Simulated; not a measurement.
# Sn: how the settings move a relaxation

Aim: see which settings change the result for Sn, by how much, and at what cost.

Computed with an electronic-structure code (reference: DFT, LDA, PAW with the program's default frozen-core files, scalar-relativistic; relaxation of cell and atoms, unless a step's input says otherwise).

### Step 1. The structure to begin with

Symmetry: Fd-3m, No. 227, cubic system. Conventional cell: a = 6.467 Å, b = 6.467 Å, c = 6.467 Å, α = 90.00°, β = 90.00°, γ = 90.00°. Sn (site symmetry -43m) is surrounded by 4 Sn at 2.80 Å.

As a file:

```
Sn
1.0
     0.00000    3.23334    3.23334
     3.23334    0.00000    3.23334
     3.23334    3.23334    0.00000
Sn
2
Cartesian
  3.2333 3.2333 3.2333
  4.8500 4.8500 4.8500
```

### Step 2. The reference run

The input, input.yaml:

```yaml
crystal:
  lattice:
    - [0.0, 3.2333428, 3.2333428]
    - [3.2333428, 0.0, 3.2333428]
    - [3.2333428, 3.2333428, 0.0]
  atoms:
    - { symbol: Sn, position: [0.5, 0.5, 0.5] }
    - { symbol: Sn, position: [0.75, 0.75, 0.75] }
kpoints:
  mp_grid: { grid: [12, 12, 12] }
scf:
  occupations: { method: fermi_dirac, width: 0.05 }
hamiltonian:
  xc: lda
  pseudopotentials: { kind: paw }
relax:
  f_tol: 0.002
  max_steps: 80
  cell: {}
output:
  forces: true
  stress: true
```

On the command line:

```console
$ dft run input.yaml --threads 1 --pin off --max-ram 2560MiB --backend cpu --events-out ev --progress --plain --runs-dir out
```

The main lines of its log:

```text
[...]
Basis set: ecut = 420 eV, 1363 PW (Γ)
[...]
k-points: 72 of 1728
[...]
SCF iter   1: F=—  HF=-11759.034375 eV  |F-HF|=—  |Δ(HF+E_count)|=         —  Δρ=6.18e-3  dr2=1.12e-2  ethr=1.77e-3  ⟨swp⟩=6.1  Hψ=7083  notcnv=0
preconditioner: auto → none  [insulator: Δε(μ)=0.130 eV  Ē_g=20.021 eV  σ=0.050 eV  W_gap=0.54  n_scr=14 (ndim 8)  ℏωp=23.9 eV  f_vac=0.091  D(μ)=0.22/eV (n_scr^D=0)  ε∞_Penn≈2.4]
SCF iter   2: F=—  HF=-11759.029880 eV  |F-HF|=—  |Δ(HF+E_count)|=   4.50e-3  Δρ=1.95e-3  dr2=1.04e-3  ethr=4.01e-5  ⟨swp⟩=2.1  Hψ=3140  notcnv=0
[...]
relax step   1: F+E_penalty+E_count = -11759.02992369 eV  Δ(F+E_penalty+E_count) = +0.000e0 eV  max|allowed force component| = 4.626e-18 eV/Å  Δτ_max = 0.0000 Å  P = +0.153 GPa  Ω = 67.606 Å³  (6 SCF iters, dr2 threshold 1.00e-7 eV, accepted)
[...]
relax step   2: F+E_penalty+E_count = -11759.02993892 eV  Δ(F+E_penalty+E_count) = -1.523e-5 eV  max|allowed force component| = 2.313e-17 eV/Å  Δτ_max = 0.0000 Å  P = -0.090 GPa  Ω = 67.973 Å³  energy of the carried Pulay correction = -5.560e-5 eV  (3 SCF iter
[...]
relax step   3: F+E_penalty+E_count = -11759.02999792 eV  Δ(F+E_penalty+E_count) = -5.899e-5 eV  max|allowed force component| = 1.081e-17 eV/Å  Δτ_max = 0.0000 Å  P = -0.000 GPa  Ω = 67.837 Å³  energy of the carried Pulay correction = -3.499e-5 eV  (3 SCF iter
[...]
SCF iter   3: F=—  HF=-11759.030029 eV  |F-HF|=—  |Δ(HF+E_count)|=  5.38e-10  Δρ=4.72e-7  dr2=7.35e-11  ethr=2.92e-12  ⟨swp⟩=2.3  Hψ=2315  notcnv=0
SCF iter   4: F=-11759.030029 eV  HF=-11759.030029 eV  |F-HF|=3.64e-12  |Δ(HF+E_count)|=  5.46e-11  Δρ=6.68e-8  dr2=2.73e-12  ethr=1.00e-12  ⟨swp⟩=6.0  Hψ=5791  notcnv=0
[...]
relax step   4: F+E_penalty+E_count = -11759.03002903 eV  Δ(F+E_penalty+E_count) = -3.111e-5 eV  max|allowed force component| = 2.006e-17 eV/Å  Δτ_max = 0.0000 Å  P = -0.001 GPa  Ω = 67.837 Å³  stress off target by 5.42e-4 GPa  SCF on the basis re-selected at 
[...]
SCF converged after 4 iterations
Free energy (F): -11759.030029 eV
[...]
E sigma→0 (E₀):  -11759.029181 eV
[...]
Fermi energy:    7.569649 eV
[...]
  P = ⅓ Tr σ = -0.0005 GPa (-0.005 kbar)
--- Relaxed structure (3 steps of the walk, 3 accepted, 1 SCFs on fresh bases) ---
[...]
```

It took 14 s on 1 thread of Arm Neoverse V2, shared host; peak memory 0.35 GiB.

### Step 3. Changing settings: mp_grid.grid [6, 6, 6], eigensolver.kind davidson

input.yaml, as its differences from that of step 2:

```diff
@@ -9,5 +9,6 @@
 kpoints:
-  mp_grid: { grid: [12, 12, 12] }
+  mp_grid: { grid: [6, 6, 6] }
 scf:
   occupations: { method: fermi_dirac, width: 0.05 }
+  eigensolver: { kind: davidson }
 hamiltonian:
```

On the command line:

```console
$ dft run input.yaml --threads 1 --pin off --max-ram 2560MiB --backend cpu --events-out ev --progress --plain --runs-dir out
```

Log:

```text
Engine: dft
Pseudopotentials: kind: paw
Pseudopotential: Sn, paw, valence charge 14, recommended cutoff 420 eV (normal), Sn.paw
Functional definition: SPW92
  exchange = slater_x
  correlation = pw_c
Crystal: 2 atoms, lattice volume = 67.606 Å³
Basis set: ecut = 420 eV, 1363 PW (Γ)
Bands: 18, of which v1, the nominal top of the filled ones, is band 14 counted from 1 (13 counted from 0)
Symmetry: 48 space group operations
Space group: Fd-3m (ITA 227), of the structure as read, at distance tolerance 4.1e-5 Å
k-points: 16 of 216
Non-local potential: Sn, projectors of the file, l = 0: 2, l = 1: 2, l = 2: 2, l = 3: 2
PAW form: soft (Blöchl's): semilocal exchange-correlation on the pseudo side does not see the compensation charge
PAW frozen core: Sn, regenerated for the run's functional, and the local potential with it (the file was generated under x = pbe(κ = 0.804, μ = 0.2195149727645171), c = pbe(β = 0.06672455060314922))
PAW one-centre angular grid: Sn, 590 points (default); XC on 64 Gauss nodes
Initial density: superposition of atomic densities (neutral atoms: chi_scale 0, normalization atom), corrected by the library's trained network
Initial wavefunctions: pseudopotential atomic-orbital guess
Functional: x = slater, c = lda
SCF iter   1: F=—  HF=-11758.997885 eV  |F-HF|=—  |Δ(HF+E_count)|=         —  Δρ=6.12e-3  dr2=1.09e-2  ethr=1.77e-3  ⟨swp⟩=8.0  Hψ=1293  notcnv=0
preconditioner: auto → none  [insulator: Δε(μ)=0.267 eV  Ē_g=20.022 eV  σ=0.050 eV  W_gap=0.54  n_scr=14 (ndim 8)  ℏωp=23.9 eV  f_vac=0.091  D(μ)=0.25/eV (n_scr^D=0)  ε∞_Penn≈2.4]
iter 2 solved again at ethr=3.28e-6 eV; its pass at ethr=3.89e-5 eV (dr2=9.20e-4 eV) is discarded
SCF iter   2: F=—  HF=-11758.994091 eV  |F-HF|=—  |Δ(HF+E_count)|=   3.79e-3  Δρ=1.81e-3  dr2=9.34e-4  ethr=3.28e-6  ⟨swp⟩=3.4  Hψ=1430  notcnv=0
SCF iter   3: F=—  HF=-11758.994067 eV  |F-HF|=—  |Δ(HF+E_count)|=   2.39e-5  Δρ=5.72e-4  dr2=9.30e-5  ethr=3.28e-6  ⟨swp⟩=2.0  Hψ=515  notcnv=0
SCF iter   4: F=—  HF=-11758.994084 eV  |F-HF|=—  |Δ(HF+E_count)|=   1.68e-5  Δρ=3.32e-5  dr2=1.79e-6  ethr=3.32e-7  ⟨swp⟩=3.9  Hψ=596  notcnv=0
SCF iter   5: F=—  HF=-11758.994084 eV  |F-HF|=—  |Δ(HF+E_count)|=   2.66e-7  Δρ=1.81e-5  dr2=3.32e-7  ethr=6.41e-9  ⟨swp⟩=4.1  Hψ=821  notcnv=0
SCF iter   6: F=-11758.994084 eV  HF=-11758.994084 eV  |F-HF|=6.80e-9  |Δ(HF+E_count)|=   1.25e-7  Δρ=4.83e-6  dr2=1.03e-8  ethr=1.19e-9  ⟨swp⟩=3.3  Hψ=589  notcnv=0
SCF 1 converged in 6 iterations: F = -11758.994084 eV  dr2 = 1.03e-8
  Residual-converged pass: ⟨swp⟩=4.0  Hψ=781  notcnv=0  max |occ|·‖R‖ = 6.5e-6 eV (tolerance 6.7e-6 eV)  dr2=9.08e-9  dr2_onsite=2.05e-9  max |Δocc| = 6.8e-10
relax step   1: F+E_penalty+E_count = -11758.99408372 eV  Δ(F+E_penalty+E_count) = +0.000e0 eV  max|allowed force component| = 1.388e-17 eV/Å  Δτ_max = 0.0000 Å  P = +0.207 GPa  Ω = 67.606 Å³  (6 SCF iters, dr2 threshold 1.00e-7 eV, accepted)
Crystal: 2 atoms, lattice volume = 68.102 Å³
Initial density: handed on by an earlier stage of this run
Initial wavefunctions: those handed on with the density
iter 1 solved again at ethr=1.31e-6 eV; its pass at ethr=1.00e-1 eV (dr2=3.67e-4 eV) is discarded
SCF iter   1: F=—  HF=-11758.994141 eV  |F-HF|=—  |Δ(HF+E_count)|=         —  Δρ=2.38e-4  dr2=4.49e-5  ethr=1.31e-6  ⟨swp⟩=6.2  Hψ=1811  notcnv=0
preconditioner: auto → none  [insulator: Δε(μ)=0.237 eV  Ē_g=20.064 eV  σ=0.050 eV  W_gap=0.52  n_scr=14 (ndim 8)  ℏωp=23.8 eV  f_vac=0.086  D(μ)=0.26/eV (n_scr^D=0)  ε∞_Penn≈2.4]
SCF iter   2: F=—  HF=-11758.994134 eV  |F-HF|=—  |Δ(HF+E_count)|=   6.64e-6  Δρ=1.13e-4  dr2=8.52e-6  ethr=1.61e-7  ⟨swp⟩=2.1  Hψ=518  notcnv=0
iter 3 solved again at ethr=6.76e-10 eV; its pass at ethr=3.04e-8 eV (dr2=1.89e-7 eV) is discarded
SCF iter   3: F=—  HF=-11758.994134 eV  |F-HF|=—  |Δ(HF+E_count)|=   6.93e-8  Δρ=1.47e-5  dr2=1.68e-7  ethr=6.76e-10  ⟨swp⟩=3.0  Hψ=1255  notcnv=0
eigensolver tolerance schedule: the retry pair's looser diagonalisation over-reported the residual by 0.13 of it (diagonalisation noise at 0.13 of the residual, at the tolerance the schedule requests for it); recorded, not acted on — ethr = c·dr2/N_el stays at c = 1.0e-1
SCF iter   4: F=-11758.994134 eV  HF=-11758.994134 eV  |F-HF|=2.55e-8  |Δ(HF+E_count)|=   5.68e-8  Δρ=7.21e-6  dr2=2.73e-8  ethr=5.99e-10  ⟨swp⟩=4.0  Hψ=806  notcnv=0
SCF 2 converged in 4 iterations: F = -11758.994134 eV  dr2 = 2.73e-8
  Residual-converged pass: ⟨swp⟩=3.1  Hψ=604  notcnv=0  max |occ|·‖R‖ = 6.6e-6 eV (tolerance 6.9e-6 eV)  dr2=2.72e-8  dr2_onsite=7.77e-9  max |Δocc| = 9.3e-12
relax step   2: F+E_penalty+E_count = -11758.99413371 eV  Δ(F+E_penalty+E_count) = -4.999e-5 eV  max|allowed force component| = 2.573e-17 eV/Å  Δτ_max = 0.0000 Å  P = -0.124 GPa  Ω = 68.102 Å³  energy of the carried Pulay correction = -7.441e-5 eV  (4 SCF iters, dr2 threshold 1.07e-7 eV, accepted)
Crystal: 2 atoms, lattice volume = 67.915 Å³
iter 1 solved again at ethr=4.62e-7 eV; its pass at ethr=1.00e-1 eV (dr2=1.29e-4 eV) is discarded
SCF iter   1: F=—  HF=-11758.994236 eV  |F-HF|=—  |Δ(HF+E_count)|=         —  Δρ=8.81e-5  dr2=6.20e-6  ethr=4.62e-7  ⟨swp⟩=5.7  Hψ=1665  notcnv=0
preconditioner: auto → none  [insulator: Δε(μ)=0.246 eV  Ē_g=20.074 eV  σ=0.050 eV  W_gap=0.52  n_scr=14 (ndim 8)  ℏωp=23.8 eV  f_vac=0.084  D(μ)=0.26/eV (n_scr^D=0)  ε∞_Penn≈2.4]
SCF iter   2: F=—  HF=-11758.994235 eV  |F-HF|=—  |Δ(HF+E_count)|=   1.05e-6  Δρ=4.17e-5  dr2=1.20e-6  ethr=2.22e-8  ⟨swp⟩=2.1  Hψ=518  notcnv=0
iter 3 solved again at ethr=1.63e-10 eV; its pass at ethr=4.29e-9 eV (dr2=4.57e-8 eV) is discarded
SCF iter   3: F=—  HF=-11758.994235 eV  |F-HF|=—  |Δ(HF+E_count)|=   6.78e-9  Δρ=6.70e-6  dr2=4.10e-8  ethr=1.63e-10  ⟨swp⟩=2.9  Hψ=1179  notcnv=0
eigensolver tolerance schedule: the retry pair's looser diagonalisation over-reported the residual by 0.11 of it (diagonalisation noise at 0.12 of the residual, at the tolerance the schedule requests for it); recorded, not acted on — ethr = c·dr2/N_el stays at c = 1.0e-1
SCF iter   4: F=-11758.994235 eV  HF=-11758.994235 eV  |F-HF|=2.66e-10  |Δ(HF+E_count)|=   1.89e-8  Δρ=2.88e-6  dr2=2.85e-9  ethr=1.47e-10  ⟨swp⟩=3.9  Hψ=734  notcnv=0
SCF 3 converged in 4 iterations: F = -11758.994235 eV  dr2 = 2.85e-9
  Residual-converged pass: ⟨swp⟩=3.1  Hψ=603  notcnv=0  max |occ|·‖R‖ = 3.7e-6 eV (tolerance 4.1e-6 eV)  dr2=2.79e-9  dr2_onsite=5.86e-10  max |Δocc| = 5.3e-12
relax step   3: F+E_penalty+E_count = -11758.99423458 eV  Δ(F+E_penalty+E_count) = -1.009e-4 eV  max|allowed force component| = 3.469e-17 eV/Å  Δτ_max = 0.0000 Å  P = -0.001 GPa  Ω = 67.915 Å³  energy of the carried Pulay correction = -4.647e-5 eV  (4 SCF iters, dr2 threshold 3.83e-8 eV, accepted)
Initial wavefunctions: pseudopotential atomic-orbital guess (no wavefunctions were taken with the density)
iter 1 solved again at ethr=5.28e-6 eV; its pass at ethr=1.00e-1 eV (dr2=1.48e-3 eV) is discarded
SCF iter   1: F=—  HF=-11758.994273 eV  |F-HF|=—  |Δ(HF+E_count)|=         —  Δρ=6.56e-6  dr2=1.37e-8  ethr=5.28e-6  ⟨swp⟩=10.8  Hψ=2394  notcnv=0
eigensolver tolerance schedule: the retry pair's looser diagonalisation over-reported the residual by 108151.60 of it (diagonalisation noise at an unbounded share of the residual, at the tolerance the schedule requests for it); recorded, not acted on — ethr = c·dr2/N_el stays at c = 1.0e-1
preconditioner: auto → none  [insulator: Δε(μ)=0.245 eV  Ē_g=20.074 eV  σ=0.050 eV  W_gap=0.52  n_scr=14 (ndim 8)  ℏωp=23.8 eV  f_vac=0.084  D(μ)=0.26/eV (n_scr^D=0)  ε∞_Penn≈2.4]
SCF iter   2: F=—  HF=-11758.994279 eV  |F-HF|=—  |Δ(HF+E_count)|=   6.20e-6  Δρ=3.68e-6  dr2=4.84e-9  ethr=4.88e-11  ⟨swp⟩=8.5  Hψ=1644  notcnv=0
SCF iter   3: F=—  HF=-11758.994279 eV  |F-HF|=—  |Δ(HF+E_count)|=   2.75e-9  Δρ=2.11e-6  dr2=1.28e-9  ethr=1.73e-11  ⟨swp⟩=3.0  Hψ=628  notcnv=0
iter 4 solved again at ethr=1.00e-12 eV; its pass at ethr=4.55e-12 eV (dr2=4.38e-11 eV) is discarded
SCF iter   4: F=—  HF=-11758.994279 eV  |F-HF|=—  |Δ(HF+E_count)|=  4.67e-10  Δρ=3.68e-7  dr2=4.35e-11  ethr=1.00e-12  ⟨swp⟩=2.0  Hψ=1257  notcnv=0
SCF iter   5: F=—  HF=-11758.994279 eV  |F-HF|=—  |Δ(HF+E_count)|=  1.27e-11  Δρ=2.67e-7  dr2=2.89e-11  ethr=1.00e-12  ⟨swp⟩=2.0  Hψ=515  notcnv=0
SCF iter   6: F=-11758.994279 eV  HF=-11758.994279 eV  |F-HF|=1.09e-11  |Δ(HF+E_count)|=  5.46e-12  Δρ=1.28e-7  dr2=6.64e-12  ethr=1.00e-12  ⟨swp⟩=2.0  Hψ=515  notcnv=0
SCF 4 converged in 6 iterations: F = -11758.994279 eV  dr2 = 6.64e-12
  Residual-converged pass: ⟨swp⟩=4.9  Hψ=903  notcnv=0  max |occ|·‖R‖ = 9.8e-9 eV (tolerance 1.0e-8 eV)  dr2=6.06e-12  dr2_onsite=3.56e-12  max |Δocc| = 1.6e-11
relax step   4: F+E_penalty+E_count = -11758.99427901 eV  Δ(F+E_penalty+E_count) = -4.443e-5 eV  max|allowed force component| = 6.245e-17 eV/Å  Δτ_max = 0.0000 Å  P = -0.001 GPa  Ω = 67.915 Å³  stress off target by 1.19e-3 GPa  SCF on the basis re-selected at this cell (its energy is not comparable with the rows above)  (6 SCF iters)
basis re-selected at this cell: Δ(F+E_penalty+E_count) = -4.443e-5 eV, ΔP = -0.000 GPa vs the last step (what re-selecting the basis moved, of the pressure what is left beyond the Pulay correction that the steps carried, after the strain that the cell walked since its last selection, with what the two solves' SCF thresholds leave and, on support functions, any second-order correction that the steps lacked; it is no measure of the basis error at this ecutwfc). This SCF's stress stands 1.19e-3 GPa from its target on what of the cell is left free (relax.cell.stress_tol is 5.00e-2 GPa) and its largest allowed force component is 6.25e-17 eV/Å (relax.f_tol is 2.00e-3 eV/Å): within both
SCF converged after 6 iterations
Free energy (F): -11758.994279 eV
Harris-Foulkes:  -11758.994279 eV  (|F-HF|=1.09e-11)
Internal energy: -11758.992068 eV  (E = F + TS)
E sigma→0 (E₀):  -11758.993174 eV
Entropy (-TS):   -0.002211 eV (-1.105 meV/atom)
Fermi energy:    7.460530 eV
--- Per-component energies (eV) ---
  E_band       = -253.818422
  E_kinetic    = 377.431266
  E_local      = -2304.897075  (includes V_loc(G=0)·N_el)
  E_nonlocal   = -55.285645
  E_hartree    = 1320.287215
  E_xc         = -757.226216
  E_vxc        = -196.417978  (∫ρ·V_xc dr)
  E_paw        = -7992.702504  (= ΣΔE_a)
  E_vpaw       = -715.223336  (= ΣTr[D̂ρ^β])
  E_aug_tail   = -0.000001  (compensation charges beyond the density's cutoff)
  E_ewald      = -2347.448905
  E_core_change = 0.849796  (= ΣΔE_core)
  E_smearing   = -0.002211  (= −TS)
  E_closure    = 0.000000  (closes the sum)
  Σ components = -11758.994279   (vs F -11758.994279, Δ=0.00e0)
--- Forces (eV/Å), atoms counted from 1 ---
  atom   1  Sn    -0.00000000    -0.00000000    -0.00000000
  atom   2  Sn     0.00000000     0.00000000     0.00000000
  max |Σ_I F_I| component: 2.49e-17 eV/Å
--- Stress (GPa, compression-positive) ---
       -0.001187       0.000000       0.000000
       -0.000000      -0.001187       0.000000
        0.000000      -0.000000      -0.001187
  P = ⅓ Tr σ = -0.0012 GPa (-0.012 kbar)
--- Relaxed structure (3 steps of the walk, 3 accepted, 1 SCFs on fresh bases) ---
  F+E_penalty+E_count = -11758.99427901 eV   max|allowed force component| = 6.245e-17 eV/Å   (the final SCF, on the basis selected at the relaxed cell)
  cell:  # Å, volume = 67.9152 Å³
    - [1.4012273090462871e-34, 3.2382652630704687, 3.2382652630704687]
    - [3.2382652630704687, 7.770442350165775e-34, 3.2382652630704687]
    - [3.2382652630704687, 3.2382652630704687, 4.840603431250811e-34]
  atoms:
    - { symbol: Sn, position: [0.5, 0.5, 0.5] }
    - { symbol: Sn, position: [0.75, 0.75, 0.75] }
```

Wall time 4.9 s (1 thread of Arm Neoverse V2, shared host); peak memory 0.29 GiB.

Changing the k-point mesh and solver moves the energy by +17.9 meV/atom, and the final volume goes from 67.84 to 67.92 Å³. Sampling errors of the energy have no fixed sign. The other settings changed steer the path, not the converged energy, so the shift is the mesh's. Cost: 20 SCF cycles against 16, 4.9 s against 14 s. These settings are too coarse to quote as the system's properties.

### Step 4. Side by side

| run | ending | energy change | pressure (GPa) | gap (eV) | force (eV/Å) | cycles | time |
| --- | --- | --- | --- | --- | --- | --- | --- |
| reference | converged | 0 | 0.0 | 0.00 | 0.00 | 16 | 14 s |
| 1: mp_grid.grid [6, 6, 6], eigensolver.kind davidson | converged | +17.9 meV/atom | 0.0 | 0.00 | 0.00 | 20 | 4.9 s |

What this shows: Changing the k-point mesh and solver moves the energy by +17.9 meV/atom, and the final volume goes from 67.84 to 67.92 Å³. Sampling errors of the energy have no fixed sign. The other settings changed steer the path, not the converged energy, so the shift is the mesh's. Cost: 20 SCF cycles against 16, 4.9 s against 14 s.
